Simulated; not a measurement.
Geometry optimisation, DFT PBE-D3(BJ), scalar-relativistic, plane waves, PAW.

Input:

```yaml
crystal:
  lattice:
    - [4.608645, 0.0, 0.0]
    - [0.0, 4.608645, 0.0]
    - [0.0, 0.0, 5.370458]
  atoms:
    - { symbol: Be, position: [0.32642, 0.67358, 0.0] }
    - { symbol: Be, position: [0.82642, 0.82642, 0.25] }
    - { symbol: Be, position: [0.17358, 0.17358, 0.25] }
    - { symbol: Be, position: [0.67358, 0.32642, 0.0] }
    - { symbol: O, position: [0.3113555, 0.3113555, 0.0] }
    - { symbol: O, position: [0.1886445, 0.8113555, 0.25] }
    - { symbol: O, position: [0.8113555, 0.1886445, 0.25] }
    - { symbol: O, position: [0.6886445, 0.6886445, 0.0] }
    - { symbol: Be, position: [0.32642, 0.67358, 0.5] }
    - { symbol: Be, position: [0.82642, 0.82642, 0.75] }
    - { symbol: Be, position: [0.17358, 0.17358, 0.75] }
    - { symbol: Be, position: [0.67358, 0.32642, 0.5] }
    - { symbol: O, position: [0.3113555, 0.3113555, 0.5] }
    - { symbol: O, position: [0.1886445, 0.8113555, 0.75] }
    - { symbol: O, position: [0.8113555, 0.1886445, 0.75] }
    - { symbol: O, position: [0.6886445, 0.6886445, 0.5] }
    - { symbol: Al, position: [0.9908045, 0.4956501, 0.6178835], spin: 1.0 }
magnetization:
  spin_polarized: true
basis:
  ecutwfc: 420.0
kpoints:
  mp_grid: { grid: [2, 2, 2] }
hamiltonian:
  xc: pbe
  dispersion: d3bj
  pseudopotentials: { kind: paw, paw: { folder: soft_1 } }
scf:
  occupations: { method: gaussian, width: 0.02 }
  lower_state_search: "off"
relax:
  f_tol: 0.03
  max_steps: 60
  adjacent_minimum: "off"
output:
  write_density: true
  write_potential: true
  elf: true
  volumetric_format: npy
```

Launched with:

```bash
$ dft run input.yaml --threads 1 --pin off --max-ram 3072MiB --backend cpu --events-out ev --progress --plain --runs-dir out
```

Question: Where does it end, and by what steps?

Answer: It converged. Limits of this set-up: coarse k mesh. After 33 steps the energy has fallen by 10.387 eV; Be12 moved furthest, 1.72 Å. Parted: O6–Be9 (1.62 → 2.19 Å), Be9–O16 (1.67 → 2.33 Å), Be12–O15 (1.62 → 2.78 Å), O14–Al17 (1.86 → 3.11 Å). Joined: Be2–Be9 (2.76 → 2.20 Å), Be3–Be9 (2.76 → 2.17 Å), Be3–Be12 (2.76 → 2.25 Å), O6–Be12 (3.43 → 1.54 Å), O7–Al17 (2.57 → 1.85 Å), Be9–Be11 (2.76 → 2.20 Å).

```csv
step,energy less start (eV),largest force component (eV/Å),accepted
0,0.0000,4.337,yes
2,-5.1171,1.164,yes
4,-6.5190,0.738,yes
6,-7.0377,0.634,yes
8,-7.2482,2.543,no
10,-7.6475,0.534,yes
12,-8.3574,1.019,yes
14,-9.2202,0.782,yes
16,-9.7302,0.699,yes
18,-10.0319,1.072,yes
20,-10.1054,0.643,yes
22,-10.1753,0.275,yes
24,-10.2492,0.557,no
26,-10.3531,0.172,yes
28,-10.3828,0.113,yes
30,-10.3849,0.120,yes
32,-10.3864,0.039,yes
33,-10.3865,0.016,yes
```

```xyz
17
Lattice="4.6086 0.0000 0.0000 0.0000 4.6086 0.0000 0.0000 0.0000 5.3705" Properties=species:S:1:pos:R:3
Be 1.731 3.345 -0.001
Be 4.266 3.599 1.388
Be 0.645 1.335 1.302
Be 3.130 1.592 0.075
O 1.509 1.730 0.038
O 1.149 4.212 1.244
O 3.643 0.816 1.342
O 3.386 3.194 0.078
Be 1.030 2.762 2.885
Be 4.020 3.874 4.157
Be 0.929 0.957 4.145
Be 2.348 0.087 2.084
O 1.876 1.402 2.861
O 1.065 3.918 4.055
O 3.865 0.836 4.291
O 3.196 3.604 2.746
Al 3.649 1.891 2.852
```

The run took 4.8 min on 1 thread of Arm Neoverse V1 (shared host), peak memory 0.52 GiB.
